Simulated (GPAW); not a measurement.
Al3Au:

```
Au Al
1.0
    -2.02533    2.02533    4.05660
     2.02533   -2.02533    4.05660
     2.02533    2.02533   -4.05660
Au Al
1 3
Direct
  0.00000 0.00000 0.00000
  0.50000 0.50000 0.00000
  0.25000 0.75000 0.50000
  0.75000 0.25000 0.50000
```

The cell comes from a database or a generator and needn't be the stable form of this composition.

| Quantity | Value |
| --- | --- |
| Program | GPAW 26.7.0 |
| Task | relaxation of cell and atoms |
| Functional | PBEsol |
| Dispersion | D3 |
| Potentials or basis | PAW data sets generated in the run's folder for this functional |
| Cutoff | 600 eV |
| Basis | pw |
| k mesh | 6 × 6 × 6 |
| Occupations | fermi-dirac, width 0.05 eV |
| Spin | no spin polarisation |

At the start: pressure -4.9 GPa; volume 16.64 Å³/atom.

Q: Where does the relaxation end?

A: Over 6 steps the energy falls by 14.2 meV/atom and the volume is 15.82 Å³/atom (-5.0 %); space group I4/mmm (No. 139, to 0.05 Å).

Step by step:
| step | energy change (eV) | largest force (eV/Å) | pressure (GPa) | volume (Å³) |
| --- | --- | --- | --- | --- |
| 1 | 0.0000 | 0.0000 | -4.90 | 66.56 |
| 2 | -0.0108 | 0.0000 | -4.44 | 66.20 |
| 3 | -0.0549 | 0.0000 | 0.52 | 62.98 |
| 4 | -0.0553 | 0.0000 | 0.00 | 63.28 |
| 5 | -0.0554 | 0.0000 | 0.00 | 63.28 |
| 6 | -0.0569 | 0.0000 | 0.02 | 63.27 |

Final structure:
```
Au Al
1.0
    -1.98355    1.98355    4.01994
     1.98355   -1.98355    4.01994
     1.98355    1.98355   -4.01994
Au Al
1 3
Direct
  0.00000 0.00000 0.00000
  0.50000 0.50000 0.00000
  0.25000 0.75000 0.50000
  0.75000 0.25000 0.50000
```

Caveat: the k mesh is coarse (spacing up to 0.37 Å⁻¹), so the values aren't converged; with this Au data set, volumes or pressures lay over 1.5 % or 2 GPa off other programs in two to four cells of ten; the real-space grid changes only in steps as the cell moves; pairwise dispersion overbinds metals, which lowers pressure and volume.

The PBEsol+D3 cell relaxation behind this (4 atoms in its input) took 3.4 min on one thread of Arm Neoverse V1. The host was shared, so the time is rough.
